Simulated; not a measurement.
# WCl (doublet): correlated methods under varied settings

Aim: run WCl (doublet) at one geometry under a spread of methods and options, and see what each costs and gives.

The runs use an electronic-structure code, Gaussian basis; the settings change from run to run.

8 further runs of the same task are left out: 2 that didn't finish, 6 set aside as unsound or not needed.

**1. The geometry**

The geometry is a PBE0/def2-TZVP stationary point (not a proven minimum). No spin-orbit coupling is included. Elements past krypton take def2 core potentials.

2 atoms, charge 0, spin multiplicity 2.

Atoms are counted from 1 here; the program's logs count them from 0.

Bond lengths: W1–Cl2 2.244 Å.

**2. MP2 on ROHF/def2-SVP**

in.yaml

```yaml
crystal:
  periodic: [false, false, false]
  atoms:
    - {symbol: W, position_ang: [0.000000, 0.000000, 0.000000]}
    - {symbol: Cl, position_ang: [0.000000, 0.000000, 2.243923]}
basis:
  gaussian: {orbitals: def2-SVP}
magnetization: {spin_polarized: false, initial_magnetization: 1}
correlation: {method: mp2, electrons: valence}
scf: {lower_state_search: light}
```

Command:

```sh
$ dft run in.yaml --threads 1 --pin off --events-out ev --progress --plain --max-ram 2393MiB
```

Output:

```text
Functional definition: HF
  name "HF"
  cite "Fock, Z. Phys. 61, 126 (1930) doi:10.1007/BF01340294"
  parent pbe
  exchange = exact_x
  correlation = 0
475 factors; integrals over basis functions are off by at most 1.2e-3 eV
mean field evaluation 1: about -14301.2296 eV, gradient 1.6e1 eV
mean field evaluation 2: about -14301.2367 eV, gradient 1.6e1 eV
mean field evaluation 4: about -14302.4001 eV, gradient 2.3e0 eV
mean field evaluation 8: about -14302.5010 eV, gradient 2.4e-1 eV
mean field evaluation 16: about -14302.6290 eV, gradient 9.6e-1 eV
mean field evaluation 32: about -14303.1946 eV, gradient 6.3e-1 eV
mean field evaluation 64: about -14302.7807 eV, gradient 3.6e0 eV
mean field evaluation 96: about -14303.1621 eV, gradient 9.8e-7 eV
mean field evaluation 128: about -14303.1626 eV, gradient 1.2e-1 eV
mean field evaluation 160: about -14303.1624 eV, gradient 9.8e-2 eV
mean field evaluation 192: about -14303.1625 eV, gradient 1.7e-2 eV
mean field evaluation 224: about -14303.2297 eV, gradient 3.7e-1 eV
mean field evaluation 256: about -14302.4153 eV, gradient 2.0e0 eV
mean field evaluation 288: about -14303.1820 eV, gradient 5.5e-1 eV
mean field evaluation 320: about -14302.7834 eV, gradient 2.0e0 eV
mean field evaluation 352: about -14302.5860 eV, gradient 1.3e-1 eV
mean field evaluation 384: about -14302.5049 eV, gradient 8.0e-5 eV
mean field -14303.24915885 eV, -525.6347114971 hartree, gradient 1.3e-6 eV, S^2 0.750000; 26 other end points of the search recorded, 0 dependent functions left out
mean field evaluation 416: about -14304.3704 eV, gradient 2.4e0 eV
unrestricted determinant -14304.50550529 eV, -525.6808813772 hartree, S^2 2.6101
5 core orbitals not correlated: weight in the atoms' cores, before any rotation towards them, 1.000 or more for the frozen orbitals, at most 0.000 for the correlated occupied ones
reference -14303.24915885 eV, -525.6347114971 hartree; 11, 10 occupied and 34, 35 virtual orbitals, 475 factors
second order -9.83172159 eV of doubles, -0.04511816 eV of singles
Total energy: -14313.12599860 eV, -525.9976786634 hartree
```

It took 6 s on 1 thread of Arm Neoverse V2, shared host.

**3. NEVPT2(5,4)/def2-SVP**

Edit in.yaml of step 2 so:

```diff
@@ -8,3 +8,2 @@
 magnetization: {spin_polarized: false, initial_magnetization: 1}
-correlation: {method: mp2, electrons: valence}
-scf: {lower_state_search: light}
+correlation: {method: sc_nevpt2, electrons: outside_noble_gas, active_space: {window: {electrons: 5, orbitals: 4}, states: [{multiplicity: 2, weights: [1, 1, 0.5, 0.5]}], root: 3}}
```

Launched as before.

Output:

```text
Functional definition: HF
  name "HF"
  cite "Fock, Z. Phys. 61, 126 (1930) doi:10.1007/BF01340294"
  parent pbe
  exchange = exact_x
  correlation = 0
856 factors; integrals over basis functions are off by at most 2.2e-7 eV
mean field evaluation 1: about -14301.2297 eV, gradient 1.6e1 eV
mean field evaluation 2: about -14301.2368 eV, gradient 1.6e1 eV
mean field evaluation 4: about -14302.4001 eV, gradient 2.3e0 eV
mean field evaluation 8: about -14302.5011 eV, gradient 2.4e-1 eV
mean field evaluation 16: about -14302.6291 eV, gradient 9.6e-1 eV
mean field evaluation 32: about -14303.2492 eV, gradient 2.0e-6 eV
mean field evaluation 64: about -14302.1157 eV, gradient 5.1e-4 eV
mean field evaluation 96: about -14303.1658 eV, gradient 7.5e-2 eV
mean field evaluation 128: about -14303.1602 eV, gradient 4.9e-1 eV
mean field evaluation 160: about -14303.2500 eV, gradient 1.7e-1 eV
mean field evaluation 192: about -14303.2483 eV, gradient 1.0e-1 eV
mean field evaluation 224: about -14303.2469 eV, gradient 2.0e-1 eV
mean field evaluation 256: about -14302.7880 eV, gradient 6.0e0 eV
mean field evaluation 288: about -14303.2491 eV, gradient 1.1e-1 eV
mean field evaluation 320: about -14303.1627 eV, gradient 6.0e-2 eV
mean field evaluation 352: about -14303.1621 eV, gradient 2.8e-2 eV
mean field evaluation 384: about -14302.4471 eV, gradient 1.0e0 eV
mean field -14303.24924166 eV, -525.6347145403 hartree, gradient 1.7e-6 eV, S^2 0.750000; 27 other end points of the search recorded, 0 dependent functions left out
reference -14302.50502320 eV, -525.6073650163 hartree; 16, 15 occupied and 34, 35 virtual orbitals, 856 factors
state -14303.47459522 eV, -525.6429961311 hartree
state -14303.46507469 eV, -525.6426462582 hartree
state -14303.36715689 eV, -525.6390478453 hartree
state -14303.26232126 eV, -525.6351952069 hartree
state -14303.47459522 eV, -525.6429961311 hartree; corrected -14309.49325154 eV, -525.8641776712 hartree
state -14303.46507469 eV, -525.6426462582 hartree; corrected -14309.47860717 eV, -525.8636395006 hartree
state -14303.36715689 eV, -525.6390478453 hartree; corrected -14309.42701722 eV, -525.8617436047 hartree
state -14303.26232126 eV, -525.6351952069 hartree; corrected -14309.37459720 eV, -525.8598172047 hartree
state -14303.46514477 eV, -525.6426488336 hartree
state -14303.46065641 eV, -525.6424838893 hartree
state -14303.42153036 eV, -525.6410460334 hartree
state -14303.22784680 eV, -525.6339282939 hartree
state -14303.46514477 eV, -525.6426488336 hartree; corrected -14309.53104536 eV, -525.8655665684 hartree
state -14303.46065641 eV, -525.6424838893 hartree; corrected -14309.48841790 eV, -525.8640000383 hartree
state -14303.42153036 eV, -525.6410460334 hartree; corrected -14309.45251672 eV, -525.8626806942 hartree
state -14303.22784680 eV, -525.6339282939 hartree; corrected -14309.28251290 eV, -525.8564331689 hartree
state -14303.46514477 eV, -525.6426488336 hartree; corrected -14309.53104536 eV, -525.8655665684 hartree
state -14303.46065641 eV, -525.6424838893 hartree; corrected -14309.48841790 eV, -525.8640000383 hartree
state -14303.42153036 eV, -525.6410460334 hartree; corrected -14309.45251672 eV, -525.8626806942 hartree
state -14303.22784680 eV, -525.6339282939 hartree; corrected -14309.28251290 eV, -525.8564331689 hartree
WARN: the results are in doubt because another end's mean lies 0.001 eV lower, and its corrected mean 0.005 eV higher
Total energy: -14309.28251290 eV, -525.8564331689 hartree
In doubt: another end's mean lies 0.001 eV lower, and its corrected mean 0.005 eV higher
```

Run time: 45 s. Hardware: 1 thread of Arm Neoverse V2, shared host.

From the report: 24 determinants; active occupations (of the averaged states) 1.96, 1.33, 0.88, 0.84. Mind the lines of doubt at the end of the log.

**4. HF/def2-SVP**

in.yaml

```yaml
crystal:
  periodic: [false, false, false]
  atoms:
    - {symbol: W, position_ang: [0.000000, 0.000000, 0.000000]}
    - {symbol: Cl, position_ang: [0.000000, 0.000000, 2.243923]}
basis:
  gaussian: {orbitals: def2-SVP}
magnetization: {spin_polarized: false, initial_magnetization: 1}
hamiltonian: {xc: hf}
accuracy: high
output: {orbitals: {seedname: orbitals}}
```

The command is unchanged.

Output:

```text
Functional definition: HF
  name "HF"
  cite "Fock, Z. Phys. 61, 126 (1930) doi:10.1007/BF01340294"
  parent pbe
  exchange = exact_x
  correlation = 0
936 factors; integrals over basis functions are off by at most 4.0e-9 eV
mean field evaluation 1: about -14301.1676 eV, gradient 1.6e1 eV
mean field evaluation 2: about -14301.2316 eV, gradient 1.6e1 eV
mean field evaluation 4: about -14302.3976 eV, gradient 2.3e0 eV
mean field evaluation 8: about -14302.4737 eV, gradient 6.8e-1 eV
mean field evaluation 16: about -14302.5048 eV, gradient 7.4e-2 eV
mean field evaluation 32: about -14302.5050 eV, gradient 4.3e-5 eV
mean field evaluation 64: about -14303.2139 eV, gradient 8.4e-1 eV
mean field evaluation 96: about -14302.6893 eV, gradient 7.7e-1 eV
mean field evaluation 128: about -14303.1813 eV, gradient 1.7e-1 eV
mean field evaluation 160: about -14302.9936 eV, gradient 1.0e0 eV
mean field evaluation 192: about -14303.1647 eV, gradient 1.1e-1 eV
mean field evaluation 224: about -14303.1454 eV, gradient 4.7e-1 eV
mean field evaluation 256: about -14303.1469 eV, gradient 4.2e-1 eV
mean field evaluation 288: about -14303.1029 eV, gradient 7.6e-1 eV
mean field evaluation 320: about -14303.0997 eV, gradient 3.8e-1 eV
mean field evaluation 352: about -14303.0609 eV, gradient 4.9e-1 eV
mean field evaluation 384: about -14298.1539 eV, gradient 3.7e0 eV
mean field evaluation 416: about -14300.5279 eV, gradient 2.0e1 eV
mean field evaluation 448: about -14303.1616 eV, gradient 1.1e-1 eV
mean field evaluation 480: about -14302.5537 eV, gradient 8.7e-1 eV
mean field evaluation 512: about -14302.0176 eV, gradient 2.3e-1 eV
mean field evaluation 544: about -14303.1595 eV, gradient 5.4e-1 eV
mean field evaluation 576: about -14302.3217 eV, gradient 2.3e0 eV
mean field evaluation 608: about -14289.7692 eV, gradient 3.1e1 eV
mean field evaluation 640: about -14298.9262 eV, gradient 1.2e1 eV
mean field evaluation 672: about -14303.2061 eV, gradient 3.4e-4 eV
mean field evaluation 704: about -14273.3192 eV, gradient 4.6e1 eV
mean field -14303.24924168 eV, -525.6347145412 hartree, gradient 4.9e-8 eV, S^2 0.750000; 14 other end points of the search recorded, 0 dependent functions left out
reference -14303.24924168 eV, -525.6347145412 hartree; 16, 15 occupied and 34, 35 virtual orbitals, 936 factors
Total energy: -14303.24924168 eV, -525.6347145412 hartree
```

Run time: 6.5 s. Hardware: 1 thread of Arm Neoverse V2, shared host.

**5. HF/def2-SVP**

in.yaml

```yaml
crystal:
  periodic: [false, false, false]
  atoms:
    - {symbol: W, position_ang: [0.000000, 0.000000, 0.000000]}
    - {symbol: Cl, position_ang: [0.000000, 0.000000, 2.243923]}
basis:
  gaussian: {orbitals: def2-SVP, fitting: {mean_field: def2-universal-jkfit}}
magnetization: {spin_polarized: false, initial_magnetization: 1}
hamiltonian: {xc: hf, pseudopotentials: {relativity: scalar}}
scf: {lower_state_search: full}
output: {forces: true, orbitals: {seedname: orbitals}}
```

The command is unchanged.

Output:

```text
Functional definition: HF
  name "HF"
  cite "Fock, Z. Phys. 61, 126 (1930) doi:10.1007/BF01340294"
  parent pbe
  exchange = exact_x
  correlation = 0
355 factors; integrals over basis functions are off by at most 3.1e-2 eV
mean field evaluation 1: about -14335.2110 eV, gradient 1.6e1 eV
mean field evaluation 2: about -14336.0469 eV, gradient 1.1e1 eV
mean field evaluation 4: about -14336.4302 eV, gradient 1.0e0 eV
mean field evaluation 8: about -14336.4803 eV, gradient 2.5e-2 eV
mean field evaluation 16: about -14337.2040 eV, gradient 1.3e0 eV
mean field evaluation 32: about -14336.1627 eV, gradient 3.0e0 eV
mean field evaluation 64: about -14337.1473 eV, gradient 2.2e-1 eV
mean field evaluation 96: about -14337.1392 eV, gradient 1.1e-1 eV
mean field evaluation 128: about -14336.8699 eV, gradient 3.2e-1 eV
mean field evaluation 160: about -14337.0398 eV, gradient 1.2e0 eV
mean field evaluation 192: about -14336.6358 eV, gradient 7.4e-1 eV
mean field evaluation 224: about -14335.7945 eV, gradient 6.6e0 eV
mean field evaluation 256: about -14337.1323 eV, gradient 3.3e-1 eV
mean field evaluation 288: about -14335.6071 eV, gradient 6.0e0 eV
mean field evaluation 320: about -14337.1345 eV, gradient 5.4e-1 eV
mean field evaluation 352: about -14330.6158 eV, gradient 1.0e1 eV
mean field evaluation 384: about -14337.1194 eV, gradient 3.3e-1 eV
mean field evaluation 416: about -14325.2599 eV, gradient 3.1e2 eV
mean field evaluation 448: about -14337.2060 eV, gradient 8.1e-1 eV
mean field evaluation 480: about -14336.8538 eV, gradient 7.4e-1 eV
mean field evaluation 512: about -14336.8578 eV, gradient 2.0e-1 eV
mean field evaluation 544: about -14329.1431 eV, gradient 4.0e1 eV
mean field evaluation 576: about -14337.2240 eV, gradient 8.9e-6 eV
mean field -14337.22402242 eV, -526.8832647043 hartree, gradient 7.1e-6 eV, S^2 0.750000; 30 other end points of the search recorded, 0 dependent functions left out
the calculation of the forces begins
reference -14337.22402242 eV, -526.8832647043 hartree; 16, 15 occupied and 34, 35 virtual orbitals, 355 factors
Total energy: -14337.22402242 eV, -526.8832647043 hartree
Relativity: scalar
Atom 0 at     0.000000     0.000000     0.000000 Å, force    -0.000001     0.000000    -0.411933 eV/Å
Atom 1 at     0.000000     0.000000     2.243923 Å, force     0.000001    -0.000000     0.411933 eV/Å
Dipole moment:    -0.032061    -0.000000    -0.693364 e Å
```

It took 6.5 s on 1 thread of Arm Neoverse V2, shared host.

(Part 1 of 2 ends here.)
